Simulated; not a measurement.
# LaNiC2 (Amm2): which magnetic order lies lowest, part 2 of 2

Which of a few magnetic orders of LaNiC2 (Amm2) is lowest at one geometry?

DFT PBE, scalar-relativistic, plane waves, PAW.

## 8. Ferromagnetic, larger cell

Input file input.yaml:

```yaml
crystal:
  lattice:
    - [4.0024900501, 2.2838599775, -3.06477138]
    - [-4.0024900501, 2.2838599775, -3.06477138]
    - [0.0, 2.2838599775, 3.06477138]
  atoms:
    - { symbol: La, position: [-0.0001751671, -0.0001751671, 0.0003503343] }
    - { symbol: Ni, position: [-0.0562327225, -0.5562327225, 0.612465445], spin: 0.8 }
    - { symbol: C, position: [0.1740008841, -0.3259991159, 0.4501849889] }
    - { symbol: C, position: [0.0249075055, -0.4750924945, 0.1519982318] }
    - { symbol: La, position: [0.4998248329, 0.4998248329, 0.0003503343] }
    - { symbol: Ni, position: [0.4437672775, -0.0562327225, 0.612465445], spin: 0.8 }
    - { symbol: C, position: [0.6740008841, 0.1740008841, 0.4501849889] }
    - { symbol: C, position: [0.5249075055, 0.0249075055, 0.1519982318] }
basis:
  ecutwfc: 420
  ecutrho_ratio: 4
kpoints:
  mp_grid: { grid: [6, 6, 8] }
hamiltonian:
  xc: pbe
scf:
  occupations: { method: gaussian, width: 0.05 }
  lower_state_search: "off"
output:
  forces: true
  stress: true
  eigenvalues: true
  populations: true
magnetization:
  spin_polarized: true
```

Started as:

```
$ dft run input.yaml --threads 4 --pin off --max-ram 10240MiB --backend cpu --events-out ev --progress --plain --runs-dir out
```

The program printed (excerpt; [...] marks lines left out):

```text
Warning: RAYON_NUM_THREADS=4 ignored (pool sized by the plan → 4); use --threads N
La: projections on atomic orbitals take those of the free atom [Kr 4d10] 4f0 5s2 5p6 5d1 6s2, of charge +0.00 (hamiltonian.pseudopotentials.projection_atoms); the dataset's partial waves leave at most 1.9e-5 of an orbital's norm unspanned inside its sphere
[...]
Pseudopotentials: kind: paw
Pseudopotential: La, paw, valence charge 11, recommended cutoff 420 eV (normal), La.paw
Pseudopotential: Ni, paw, valence charge 18, recommended cutoff 420 eV (normal), Ni.paw
Pseudopotential: C, paw, valence charge 4, recommended cutoff 420 eV (normal), C.paw
Functional definition: PBE
[...]
Crystal: 8 atoms, lattice volume = 112.062 Å³
Basis set: ecut = 420 eV, 2201 PW (Γ), exchange–correlation on 80×80×54 points (8 copies of the dense FFT grid, shifted against one another)
Bands: 46, of which v1, the nominal top of the filled ones, is band 37 counted from 1 (36 counted from 0)
Symmetry: 4 space group operations
[...]
WARN: the starting moments were not kept: the SCF closed with an absolute magnetisation of 1.4e-5 μB, where they sum to 1.6 μB in size (2 sites). That is at most 0.1 of that sum. Measured as dr2_m measures the in/out step, that magnetisation stands 3.7e-11 eV from none, at or under the [...]
Fermi energy:    13.650846 eV
[...]
--- Forces (eV/Å), atoms counted from 1 ---
  atom   1  La     0.00000000     0.00327479     0.00027279
  atom   2  Ni     0.00000000    -0.00069269    -0.01156155
  atom   3  C      0.00000000     0.03220020     0.00937558
  atom   4  C     -0.00000000    -0.03478099     0.00191124
  atom   5  La     0.00000000     0.00327479     0.00027279
  atom   6  Ni     0.00000000    -0.00069269    -0.01156155
  atom   7  C      0.00000000     0.03220020     0.00937558
  atom   8  C     -0.00000000    -0.03478099     0.00191124
[...]
--- Stress (GPa, compression-positive) ---
       -0.047352       0.000000       0.000000
        0.000000       0.111917       0.023431
        0.000000       0.023431      -0.073350
  P = ⅓ Tr σ = -0.0029 GPa (-0.029 kbar)
--- Band table (eV; the first three rows and the last of 178) ---
[...]
--- Löwdin populations: 8 sites ---
  site symbol       q [e]    m [muB]
     0     La     10.6338     0.0000
     1     Ni     17.2626    -0.0000
     2      C      4.4664     0.0000
     3      C      4.4662     0.0000
     4     La     10.6338     0.0000
     5     Ni     17.2626    -0.0000
     6      C      4.4664     0.0000
     7      C      4.4662     0.0000
  spilling = 0.004621 (of n_electrons = 74.000000)
```

It took 27 s on 4 threads of Intel Xeon 6975P-C (Granite Rapids), shared host; peak memory 0.98 GiB.

Read off: volume 14.008 Å³/atom, pressure 0.00 GPa, metallic, no moment left.

## 9. Antiferromagnetic, propagation vector (1/2, -1/2, 1/2)

Changes to input.yaml since step 8:

```diff
@@ -11,3 +11,3 @@
     - { symbol: La, position: [0.4998248329, 0.4998248329, 0.0003503343] }
-    - { symbol: Ni, position: [0.4437672775, -0.0562327225, 0.612465445], spin: 0.8 }
+    - { symbol: Ni, position: [0.4437672775, -0.0562327225, 0.612465445], spin: -0.8 }
     - { symbol: C, position: [0.6740008841, 0.1740008841, 0.4501849889] }
```

Started as:

```
$ dft run input.yaml --threads 4 --pin off --max-ram 10240MiB --backend cpu --events-out ev --progress --plain --runs-dir out
```

The program printed (excerpt; [...] marks lines left out):

```text
Warning: RAYON_NUM_THREADS=4 ignored (pool sized by the plan → 4); use --threads N
La: projections on atomic orbitals take those of the free atom [Kr 4d10] 4f0 5s2 5p6 5d1 6s2, of charge +0.00 (hamiltonian.pseudopotentials.projection_atoms); the dataset's partial waves leave at most 1.9e-5 of an orbital's norm unspanned inside its sphere
[...]
[... 5 set-up lines as earlier in the session ...]
[...]
Crystal: 8 atoms, lattice volume = 112.062 Å³
Basis set: ecut = 420 eV, 2201 PW (Γ), exchange–correlation on 80×80×54 points (8 copies of the dense FFT grid, shifted against one another)
Bands: 46, of which v1, the nominal top of the filled ones, is band 37 counted from 1 (36 counted from 0)
Symmetry: 2 space group operations
[...]
WARN: the starting moments were not kept: the SCF closed with an absolute magnetisation of 1.9e-5 μB, where they sum to 1.6 μB in size (2 sites). That is at most 0.1 of that sum. Measured as dr2_m measures the in/out step, that magnetisation stands 8.6e-11 eV from none, at or under the [...]
Fermi energy:    13.650847 eV
[...]
--- Forces (eV/Å), atoms counted from 1 ---
  atom   1  La    -0.00000000     0.00327535     0.00027417
  atom   2  Ni     0.00000000    -0.00069257    -0.01156321
  atom   3  C      0.00000000     0.03220076     0.00937540
  atom   4  C      0.00000000    -0.03478324     0.00191170
  atom   5  La     0.00000000     0.00327535     0.00027417
  atom   6  Ni     0.00000000    -0.00069257    -0.01156321
  atom   7  C      0.00000000     0.03220076     0.00937540
  atom   8  C      0.00000000    -0.03478324     0.00191170
[...]
--- Stress (GPa, compression-positive) ---
       -0.047344       0.000000       0.000000
        0.000000       0.111917       0.023431
        0.000000       0.023431      -0.073350
  P = ⅓ Tr σ = -0.0029 GPa (-0.029 kbar)
--- Band table (eV; the first three rows and the last of 178) ---
[...]
--- Löwdin populations: 8 sites ---
  site symbol       q [e]    m [muB]
     0     La     10.6338     0.0000
     1     Ni     17.2626    -0.0000
     2      C      4.4664     0.0000
     3      C      4.4662    -0.0000
     4     La     10.6338     0.0000
     5     Ni     17.2626     0.0000
     6      C      4.4664    -0.0000
     7      C      4.4662     0.0000
  spilling = 0.004621 (of n_electrons = 74.000000)
```

It took 14 s on 4 threads of Intel Xeon 6975P-C (Granite Rapids), shared host; peak memory 0.89 GiB.

This gives: volume 14.008 Å³/atom, pressure 0.00 GPa, no gap, no moment left.

In this order, neighbours among magnetic atoms: 2 of 6 parallel, 0 of 2 parallel (shell by shell, nearest first).

## 10. Ferromagnetic, larger cell

Input file input.yaml:

```yaml
crystal:
  lattice:
    - [0.0, -2.2838599775, -3.06477138]
    - [-4.0024900501, 0.0, 0.0]
    - [0.0, 6.8515799324, -3.06477138]
  atoms:
    - { symbol: La, position: [-0.0005255014, 0.0, -0.0001751671] }
    - { symbol: Ni, position: [-0.9186981675, -0.5, -0.3062327225], spin: 0.8 }
    - { symbol: C, position: [-0.5261841048, -0.5, -0.0759991159] }
    - { symbol: C, position: [-0.3770907262, -0.5, -0.2250924945] }
    - { symbol: La, position: [0.4994744986, 0.0, 0.4998248329] }
    - { symbol: Ni, position: [-0.4186981675, -0.5, 0.1937672775], spin: 0.8 }
    - { symbol: C, position: [-0.0261841048, -0.5, 0.4240008841] }
    - { symbol: C, position: [0.1229092738, -0.5, 0.2749075055] }
basis:
  ecutwfc: 420
  ecutrho_ratio: 4
kpoints:
  mp_grid: { grid: [8, 8, 4] }
hamiltonian:
  xc: pbe
scf:
  occupations: { method: gaussian, width: 0.05 }
  lower_state_search: "off"
output:
  forces: true
  stress: true
  eigenvalues: true
  populations: true
magnetization:
  spin_polarized: true
```

Started as:

```
$ dft run input.yaml --threads 4 --pin off --max-ram 10240MiB --backend cpu --events-out ev --progress --plain --runs-dir out
```

The program printed (excerpt; [...] marks lines left out):

```text
Warning: RAYON_NUM_THREADS=4 ignored (pool sized by the plan → 4); use --threads N
La: projections on atomic orbitals take those of the free atom [Kr 4d10] 4f0 5s2 5p6 5d1 6s2, of charge +0.00 (hamiltonian.pseudopotentials.projection_atoms); the dataset's partial waves leave at most 1.9e-5 of an orbital's norm unspanned inside its sphere
[...]
[... 5 set-up lines as earlier in the session ...]
[...]
Crystal: 8 atoms, lattice volume = 112.062 Å³
Basis set: ecut = 420 eV, 2215 PW (Γ), exchange–correlation on 54×54×108 points (8 copies of the dense FFT grid, shifted against one another)
Bands: 46, of which v1, the nominal top of the filled ones, is band 37 counted from 1 (36 counted from 0)
[... 1 set-up line as earlier in the session ...]
[...]
WARN: the starting moments were not kept: the SCF closed with an absolute magnetisation of 3.0e-5 μB, where they sum to 1.6 μB in size (2 sites). That is at most 0.1 of that sum. Measured as dr2_m measures the in/out step, that magnetisation stands 6.4e-11 eV from none, at or under the [...]
Fermi energy:    13.626226 eV
[...]
--- Forces (eV/Å), atoms counted from 1 ---
  atom   1  La     0.00000000    -0.00298593    -0.00339707
  atom   2  Ni    -0.00000000     0.00100106     0.00379350
  atom   3  C      0.00000000     0.00574794     0.00027099
  atom   4  C      0.00000000    -0.00376135    -0.00066945
  atom   5  La     0.00000000    -0.00298593    -0.00339707
  atom   6  Ni    -0.00000000     0.00100106     0.00379350
  atom   7  C      0.00000000     0.00574794     0.00027099
  atom   8  C      0.00000000    -0.00376135    -0.00066945
[...]
--- Stress (GPa, compression-positive) ---
        0.035392       0.000000       0.000000
        0.000000       0.009146       0.029011
        0.000000       0.029011      -0.000785
  P = ⅓ Tr σ = 0.0146 GPa (0.146 kbar)
--- Band table (eV; the first three rows and the last of 180) ---
[...]
--- Löwdin populations: 8 sites ---
  site symbol       q [e]    m [muB]
     0     La     10.6358     0.0000
     1     Ni     17.2611    -0.0000
     2      C      4.4664     0.0000
     3      C      4.4653     0.0000
     4     La     10.6358     0.0000
     5     Ni     17.2611    -0.0000
     6      C      4.4664     0.0000
     7      C      4.4653     0.0000
  spilling = 0.004632 (of n_electrons = 74.000000)
```

It took 27 s on 4 threads of Intel Xeon 6975P-C (Granite Rapids), shared host; peak memory 0.98 GiB.

In short: volume 14.008 Å³/atom, pressure 0.01 GPa, no gap, no moment left.

## 11. Antiferromagnetic, propagation vector (0, -1/2, 1/2)

Changes to input.yaml since step 10:

```diff
@@ -11,3 +11,3 @@
     - { symbol: La, position: [0.4994744986, 0.0, 0.4998248329] }
-    - { symbol: Ni, position: [-0.4186981675, -0.5, 0.1937672775], spin: 0.8 }
+    - { symbol: Ni, position: [-0.4186981675, -0.5, 0.1937672775], spin: -0.8 }
     - { symbol: C, position: [-0.0261841048, -0.5, 0.4240008841] }
```

Started as:

```
$ dft run input.yaml --threads 4 --pin off --max-ram 10240MiB --backend cpu --events-out ev --progress --plain --runs-dir out
```

The program printed (excerpt; [...] marks lines left out):

```text
Warning: RAYON_NUM_THREADS=4 ignored (pool sized by the plan → 4); use --threads N
La: projections on atomic orbitals take those of the free atom [Kr 4d10] 4f0 5s2 5p6 5d1 6s2, of charge +0.00 (hamiltonian.pseudopotentials.projection_atoms); the dataset's partial waves leave at most 1.9e-5 of an orbital's norm unspanned inside its sphere
[...]
[... 5 set-up lines as earlier in the session ...]
[...]
Crystal: 8 atoms, lattice volume = 112.062 Å³
Basis set: ecut = 420 eV, 2215 PW (Γ), exchange–correlation on 54×54×108 points (8 copies of the dense FFT grid, shifted against one another)
Bands: 46, of which v1, the nominal top of the filled ones, is band 37 counted from 1 (36 counted from 0)
[... 1 set-up line as earlier in the session ...]
[...]
WARN: the starting moments were not kept: the SCF closed with an absolute magnetisation of 2.0e-5 μB, where they sum to 1.6 μB in size (2 sites). That is at most 0.1 of that sum. Measured as dr2_m measures the in/out step, that magnetisation stands 7.7e-11 eV from none, at or under the [...]
Fermi energy:    13.626229 eV
[...]
--- Forces (eV/Å), atoms counted from 1 ---
  atom   1  La     0.00000000    -0.00299988    -0.00338846
  atom   2  Ni     0.00000000     0.00100119     0.00379764
  atom   3  C      0.00000000     0.00576306     0.00025941
  atom   4  C      0.00000000    -0.00376576    -0.00067117
  atom   5  La     0.00000000    -0.00296991    -0.00340356
  atom   6  Ni     0.00000000     0.00100135     0.00379512
  atom   7  C      0.00000000     0.00575644     0.00028349
  atom   8  C      0.00000000    -0.00378733    -0.00066601
[...]
--- Stress (GPa, compression-positive) ---
        0.035313       0.000000       0.000000
        0.000000       0.009053       0.029013
        0.000000       0.029013      -0.000944
  P = ⅓ Tr σ = 0.0145 GPa (0.145 kbar)
--- Band table (eV; the first three rows and the last of 180) ---
[...]
--- Löwdin populations: 8 sites ---
  site symbol       q [e]    m [muB]
     0     La     10.6358    -0.0000
     1     Ni     17.2611    -0.0000
     2      C      4.4664     0.0000
     3      C      4.4653    -0.0000
     4     La     10.6358    -0.0000
     5     Ni     17.2611     0.0000
     6      C      4.4664    -0.0000
     7      C      4.4653     0.0000
  spilling = 0.004632 (of n_electrons = 74.000000)
```

Wall time 26 s (4 threads of Intel Xeon 6975P-C (Granite Rapids), shared host); peak memory 0.99 GiB.

Read off: volume 14.008 Å³/atom, pressure 0.01 GPa, a metal on this mesh, no moment left.

In this order, neighbours among magnetic atoms: 4 of 6 parallel, 0 of 2 parallel (shell by shell, nearest first).

## 12. No spin polarisation

Input file input.yaml:

```yaml
crystal:
  lattice:
    - [4.0024900501, 0.0, 0.0]
    - [0.0, 2.2838599775, 3.06477138]
    - [0.0, -2.2838599775, 3.06477138]
  atoms:
    - { symbol: La, position: [0.0, 0.0003503343, 0.0003503343] }
    - { symbol: Ni, position: [0.5, 0.612465445, 0.612465445] }
    - { symbol: C, position: [0.5, 0.4501849889, 0.1519982318] }
    - { symbol: C, position: [0.5, 0.1519982318, 0.4501849889] }
basis:
  ecutwfc: 420
  ecutrho_ratio: 4
kpoints:
  mp_grid: { grid: [10, 12, 12] }
hamiltonian:
  xc: pbe
scf:
  occupations: { method: gaussian, width: 0.05 }
output:
  forces: true
  stress: true
  eigenvalues: true
```

Started as:

```
$ dft run input.yaml --threads 4 --pin off --max-ram 10240MiB --backend cpu --events-out ev --progress --plain --runs-dir out
```

The program printed (excerpt; [...] marks lines left out):

```text
Warning: RAYON_NUM_THREADS=4 ignored (pool sized by the plan → 4); use --threads N
[...]
[... 5 set-up lines as earlier in the session ...]
[...]
Crystal: 4 atoms, lattice volume = 56.031 Å³
Basis set: ecut = 420 eV, 1117 PW (Γ), exchange–correlation on 54×54×54 points (8 copies of the dense FFT grid, shifted against one another)
Bands: 23, of which v1, the nominal top of the filled ones, is band 19 counted from 1 (18 counted from 0)
[... 1 set-up line as earlier in the session ...]
Space group: Amm2 (ITA 38), of the structure as read, at distance tolerance 3.8e-5 Å
k-points: 258 of 1440 (time reversal used)
[...]
SCF iter   1: F=—  HF=-12592.724107 eV  |F-HF|=—  |Δ(HF+E_count)|=         —  Δρ=9.54e-3  dr2=3.95e-2  ethr=1.77e-3  ⟨swp⟩=4.4  Hψ=23456  notcnv=0
[...]
SCF iter   7: F=-12592.721789 eV  HF=-12592.721789 eV  |F-HF|=2.20e-8  |Δ(HF+E_count)|=   1.64e-8  Δρ=1.36e-5  dr2=9.90e-8  ethr=2.70e-10  ⟨swp⟩=6.0  Hψ=30634  notcnv=0
[...]
SCF converged after 7 iterations
Free energy (F): -12592.721789 eV
[...]
E sigma→0 (E₀):  -12592.720534 eV
Entropy (-TS):   -0.002510 eV (-0.628 meV/atom)
Fermi energy:    13.650947 eV
[...]
--- Forces (eV/Å), atoms counted from 1 ---
  atom   1  La     0.00000000     0.00000000    -0.00018466
  atom   2  Ni     0.00000000     0.00000000     0.00082482
  atom   3  C      0.00000000    -0.00052214    -0.00035433
  atom   4  C      0.00000000     0.00052214    -0.00035433
[...]
--- Stress (GPa, compression-positive) ---
        0.010316       0.000000       0.000000
        0.000000       0.006839       0.000000
        0.000000       0.000000       0.034395
  P = ⅓ Tr σ = 0.0172 GPa (0.172 kbar)
--- Band table (eV; the first three rows and the last of 258) ---
[... band rows left out ...]
[...]
```

Wall time 4.6 s (4 threads of Intel Xeon 6975P-C (Granite Rapids), shared host); peak memory 0.71 GiB.

Read off: volume 14.008 Å³/atom, pressure 0.02 GPa, metallic.

## 13. Comparison

Orders of one name are numbered as they were run above.

| order | above the lowest (meV/atom) | largest moment (μB) | pressure (GPa) | gap on the mesh (eV) | order kept |
| --- | --- | --- | --- | --- | --- |
| ferromagnetic | 0.0 | 0.00 | 0.0 | 0.00 | no |
| antiferromagnetic, propagation vector (1/2, 0, 1) | 0.0 | 0.00 | 0.0 | 0.00 | no |
| antiferromagnetic, propagation vector (0, 0, 1) | 0.0 | 0.00 | 0.0 | 0.00 | no |
| antiferromagnetic, propagation vector (1/2, 0, 0) | 0.0 | 0.00 | 0.0 | 0.00 | no |
| antiferromagnetic, propagation vector (1/2, -1/2, 1/2) | 0.0 | 0.00 | 0.0 | 0.00 | no |
| antiferromagnetic, propagation vector (0, -1/2, 1/2) | 0.0 | 0.00 | 0.0 | 0.00 | no |
| no spin polarisation | 0.0 | 0.00 | 0.0 | 0.00 | yes |

The first row is the run of the earlier session that started with parallel moments (-3148.1801 eV/atom). A larger cell is measured against the parallel state in that same cell where that was run, so that mesh errors cancel.

The work goes on in this order: no spin polarisation, the lowest.

## 14. Relaxing the chosen order

Changes to input.yaml since step 12:

```diff
@@ -23 +23,5 @@
   eigenvalues: true
+relax:
+  f_tol: 0.01
+  max_steps: 30
+  cell: { stress_tol: 0.05 }
```

Started as:

```
$ dft run input.yaml --threads 4 --pin off --max-ram 10240MiB --backend cpu --events-out ev --progress --plain --runs-dir out
```

The program printed (excerpt; [...] marks lines left out):

```text
Warning: RAYON_NUM_THREADS=4 ignored (pool sized by the plan → 4); use --threads N
[...]
[... 5 set-up lines as earlier in the session ...]
[...]
Crystal: 4 atoms, lattice volume = 56.031 Å³
Basis set: ecut = 420 eV, 1117 PW (Γ), exchange–correlation on 54×54×54 points (8 copies of the dense FFT grid, shifted against one another)
Bands: 23, of which v1, the nominal top of the filled ones, is band 19 counted from 1 (18 counted from 0)
[... 2 set-up lines as earlier in the session ...]
k-points: 258 of 1440 (time reversal used)
[...]
  atom   4  C     -0.00000000     0.00048009    -0.00036683
[...]
--- Stress (GPa, compression-positive) ---
        0.009435       0.000000       0.000000
        0.000000       0.006115       0.000000
        0.000000       0.000000       0.033305
  P = ⅓ Tr σ = 0.0163 GPa (0.163 kbar)
--- Band table (eV; the first three rows and the last of 258) ---
[... band rows left out ...]
[...]
--- Relaxed structure (1 steps of the walk, 1 accepted, 1 SCFs on fresh bases) ---
  F+E_penalty+E_count = -12592.72178874 eV   max|allowed force component| = 8.153e-4 eV/Å   (the final SCF, on the basis selected at the relaxed cell)
  cell:  # Å, volume = 56.0309 Å³
    - [4.0024900501, 0.0, 0.0]
    - [0.0, 2.2838599775, 3.06477138]
    - [0.0, -2.2838599775, 3.06477138]
  atoms:
    - { symbol: La, position: [0.0, 0.00035033429999999994, 0.00035033429999999994] }
    - { symbol: Ni, position: [0.49999999999999994, 0.6124654449999999, 0.6124654449999999] }
    - { symbol: C, position: [0.49999999999999994, 0.45018498889999997, 0.1519982318] }
    - { symbol: C, position: [0.49999999999999994, 0.1519982318, 0.45018498889999997] }
```

Wall time 11 s (4 threads of Intel Xeon 6975P-C (Granite Rapids), shared host); peak memory 0.75 GiB.

How the relaxation went:

| step | energy from step 1 (meV/atom) | largest force component (eV/Å) | pressure (GPa) | volume (Å³/atom) |
| --- | --- | --- | --- | --- |
| 1 | 0.0 | 0.001 | 0.02 | 14.008 |
| 2 | 0.0 | 0.001 | 0.02 | 14.008 |

Step 1 is the start. Step 2 repeats the geometry before it on a plane-wave basis chosen anew for the final cell, which leaves the energy as it was. The run keeps the 4 symmetry operations that it found, so it can't reach a distortion that breaks them.

Read off: volume 14.008 Å³/atom, pressure 0.02 GPa, metallic.

## 15. What came out

What follows sums up all 2 parts.

| quantity | value |
| --- | --- |
| orders tried | 7 |
| lowest | no spin polarisation |
| largest moment there | 0.00 μB |
| volume in the chosen order | 14.01 Å³/atom at 0.02 GPa |

**Reading.** Of the orders that kept their pattern, the lowest is: no spin polarisation. Where the order wasn't kept, moments died or turned during the run, so that row belongs to another state than the one started. Only these orders were tried, at zero temperature; the one found in experiment may not be among them. A run loses the moments it was seeded with; other starts can end magnetic.
